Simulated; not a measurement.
# BBrFH₃Si: reading failed and doubtful runs

Aim: try 3 inputs for BBrFH₃Si as typed, read how each ends, and find what has to change.

The runs use an electronic-structure code, Gaussian basis; the settings change from run to run.

### 1 The relaxed structure

The structure was relaxed beforehand with PBE0-D4 in a triple-zeta def2 set.

SMILES `FB([SiH3])Br`, 7 atoms, charge 0, spin multiplicity 1.

Atoms are counted from 1 here; the program's logs count them from 0.

Bond lengths: F1–B2 1.313 Å, B2–Si3 2.027 Å, B2–Br4 1.923 Å, Si3–H5 1.487 Å, Si3–H6 1.486 Å, Si3–H7 1.487 Å. Angles: F1–B2–Si3 123.6°, F1–B2–Br4 116.8°, Si3–B2–Br4 119.5°, B2–Si3–H5 108.5°, B2–Si3–H6 111.9°, B2–Si3–H7 108.5°, H5–Si3–H6 109.6°, H5–Si3–H7 108.7°, H6–Si3–H7 109.6°.

### 2 Input 1

in.yaml

```yaml
crystal:
  periodic: [false, false, false]
  atoms:
    - {symbol: F, position_ang: [-1.045808, -0.809563, 0.678878]}
    - {symbol: B, position_ang: [-0.467786, -0.494353, 0.056854]}
    - {symbol: Si, position_ang: [0.418185, 0.398035, 0.050918]}
    - {symbol: Br, position_ang: [-0.652331, -1.279169, -1.070847]}
    - {symbol: H, position_ang: [0.126311, 1.167249, -0.658647]}
    - {symbol: H, position_ang: [0.488366, 0.793371, 0.989206]}
    - {symbol: H, position_ang: [1.341609, 0.060725, -0.199984]}
basis:
  gaussian: {orbitals: aug-cc-pVDZ}
hamiltonian: {xc: {name: B97}}
output: {forces: true}
```

On the command line:

```sh
$ dft run in.yaml --threads 2 --pin off --events-out ev --progress --plain --max-ram 4352MiB
```

The log of the run, shortened:

```text
Functional definition: B97
  name "B97"
  cite "Becke, J. Chem. Phys. 107, 8554 (1997) doi:10.1063/1.475007"
[...]
      + integral(e_c_pw_opposite_spin*poly(b97_u_opposite, cos0, cos1, cos2))
1357 factors; integrals over basis functions are off by at most 1.4e-4 eV
[...]
mean field -81314.60940724 eV, -2988.2567786942 hartree, gradient 1.1e-5 eV, S^2 0.000000; 0 other end points of the search recorded, 0 dependent functions left out
[...]
reference -81314.60945369 eV, -2988.2567804013 hartree; 33, 33 occupied and 103, 103 virtual orbitals, 1357 factors
Total energy: -81314.60945369 eV, -2988.2567804013 hartree
Atom 0 at    -1.045808    -0.809563     0.678878 Å, force   -55.713807   -25.454128    68.590503 eV/Å
Atom 1 at    -0.467786    -0.494353     0.056854 Å, force    16.406366     6.502109   -27.493878 eV/Å
Atom 2 at     0.418185     0.398035     0.050918 Å, force    20.590860    28.131565    -3.736823 eV/Å
Atom 3 at    -0.652331    -1.279169    -1.070847 Å, force    -3.353720   -25.222338   -42.431983 eV/Å
Atom 4 at     0.126311     1.167249    -0.658647 Å, force    -4.919680    13.761058   -12.317527 eV/Å
Atom 5 at     0.488366     0.793371     0.989206 Å, force     2.345246    11.135803    24.188598 eV/Å
Atom 6 at     1.341609     0.060725    -0.199984 Å, force    24.644737    -8.854069    -6.798890 eV/Å
Dipole moment:    -0.165038    -0.093797     0.161995 e Å
```

Run time: 5 s. Hardware: 2 threads of Intel Xeon 6975P-C, shared host; peak memory 0.45 GiB.

What is wrong: The run converged, but a converged run isn't a right one. The geometry is squeezed well below its size. The shortest distance is 0.91 Å (F1–B2), against 1.31 Å in the relaxed molecule. Its energy is no property of the relaxed molecule. To mend it, use the relaxed coordinates.

### 3 Input 2

in.yaml

```yaml
crystal:
  periodic: [true, true, true]
  atoms:
    - {symbol: F, position_ang: [-1.494012, -1.156519, 1.131463]}
    - {symbol: B, position_ang: [-0.779644, -0.823922, 0.081220]}
    - {symbol: Si, position_ang: [0.597407, 0.663392, 0.084863]}
    - {symbol: Br, position_ang: [-1.087219, -1.827385, -1.529782]}
    - {symbol: H, position_ang: [0.210518, 1.667499, -0.940925]}
    - {symbol: H, position_ang: [0.697666, 1.322285, 1.413151]}
    - {symbol: H, position_ang: [1.916584, 0.086750, -0.285692]}
basis:
  gaussian: {orbitals: def2-SVP}
hamiltonian: {xc: {name: PBEsol}, dispersion: d4}
```

Same command.

The log of the run:

```text
Error: YAML parse error: error: line 2 column 3: crystal: missing field `lattice` (a structure is typed as `lattice` and `atoms`, a molecule's as `atoms` in Å alone, or read from a run's directory, `checkpoint`)
 --> <input>:2:3
  |
1 | crystal:
2 |   periodic: [true, true, true]
  |   ^ crystal: missing field `lattice` (a structure is typed as `lattice` and `atoms`, a molecule's as `atoms` in Å alone, or read from a run's directory, `checkpoint`)
3 |   atoms:
4 |     - {symbol: F, position_ang: [-1.494012, -1.156519, 1.131463]}
  |
```

Wall time 0.05 s (2 threads of Intel Xeon 6975P-C, shared host).

What is wrong: The program refused the input. The molecule is marked periodic without a cell. Cure: set periodic to false, or give a lattice.

### 4 Input 3

in.yaml

```yaml
crystal:
  periodic: [false, false, false]
  atoms:
    - {symbol: F, position_ang: [-1.494012, -1.156519, 1.131463]}
    - {symbol: B, position_ang: [-0.779644, -0.823922, 0.081220]}
    - {symbol: Si, position_ang: [0.597407, 0.663392, 0.084863]}
    - {symbol: Br, position_ang: [-1.087219, -1.827385, -1.529782]}
    - {symbol: H, position_ang: [0.210518, 1.667499, -0.940925]}
    - {symbol: H, position_ang: [0.697666, 1.322285, 1.413151]}
    - {symbol: H, position_ang: [1.916584, 0.086750, -0.285692]}
basis:
  gaussian: {orbitals: cc-pVTZ}
total_charge: -3
magnetization: {spin_polarized: true, initial_magnetization: 1}
hamiltonian: {xc: {name: RPBE}, dispersion: d3bj, pseudopotentials: {relativity: scalar}}
output: {forces: true}
```

The command is unchanged.

The log of the run, shortened:

```text
Functional definition: RPBE
  name "RPBE"
  cite "Hammer, Hansen & Nørskov, Phys. Rev. B 59, 7413 (1999) doi:10.1103/PhysRevB.59.7413"
  cite "Perdew, Burke & Ernzerhof, Phys. Rev. Lett. 77, 3865 (1996) doi:10.1103/PhysRevLett.77.3865"
[...]
1187 factors; their error is unknown
[...]
mean field -82036.72138969 eV, -3014.7939045841 hartree, gradient 1.1e-5 eV, S^2 0.753242; 10 other end points of the search recorded, 0 dependent functions left out
[...]
reference -82036.72142949 eV, -3014.7939060467 hartree; 35, 34 occupied and 144, 145 virtual orbitals, 1187 factors
Total energy: -82037.64001073 eV, -3014.8276632848 hartree
Relativity: scalar
Atom 0 at    -1.494012    -1.156519     1.131463 Å, force    -3.299957    -1.830753     4.147804 eV/Å
Atom 1 at    -0.779644    -0.823922     0.081220 Å, force     3.884343     3.638048    -1.317221 eV/Å
Atom 2 at     0.597407     0.663392     0.084863 Å, force    -2.390316    -2.152401     1.036355 eV/Å
Atom 3 at    -1.087219    -1.827385    -1.529782 Å, force    -0.793714    -1.918839    -2.548102 eV/Å
Atom 4 at     0.210518     1.667499    -0.940925 Å, force     0.621769     1.336278    -1.266835 eV/Å
Atom 5 at     0.697666     1.322285     1.413151 Å, force     0.260162     0.613490     0.794367 eV/Å
Atom 6 at     1.916584     0.086750    -0.285692 Å, force     1.717713     0.314176    -0.846368 eV/Å
Dipole moment:    -1.566109    -2.092573    -0.967273 e Å
```

Wall time 15 s (2 threads of Intel Xeon 6975P-C, shared host); peak memory 0.54 GiB.

Diagnosis: The run converged, but a converged run isn't a right one. The charge is far from anything that the molecule holds. It asks for charge -3; the species has 0. Its energy belongs to another ion. Cure: type the charge that the molecule really has.

### 5 How the tries ended

```
input            level      ended                                                    cause    time
    1  B97/aug-cc-pVDZ  converged             the geometry is squeezed well below its size     5 s
    2  PBEsol/def2-SVP    refused           the molecule is marked periodic without a cell  0.05 s
    3     RPBE/cc-pVTZ  converged  the charge is far from anything that the molecule holds    15 s
```

2 converged, 1 refused. A refusal costs next to no computing time. The dangerous case is the input that converges on a wrong geometry, charge, spin, basis or grid: often only a look at the input shows it.
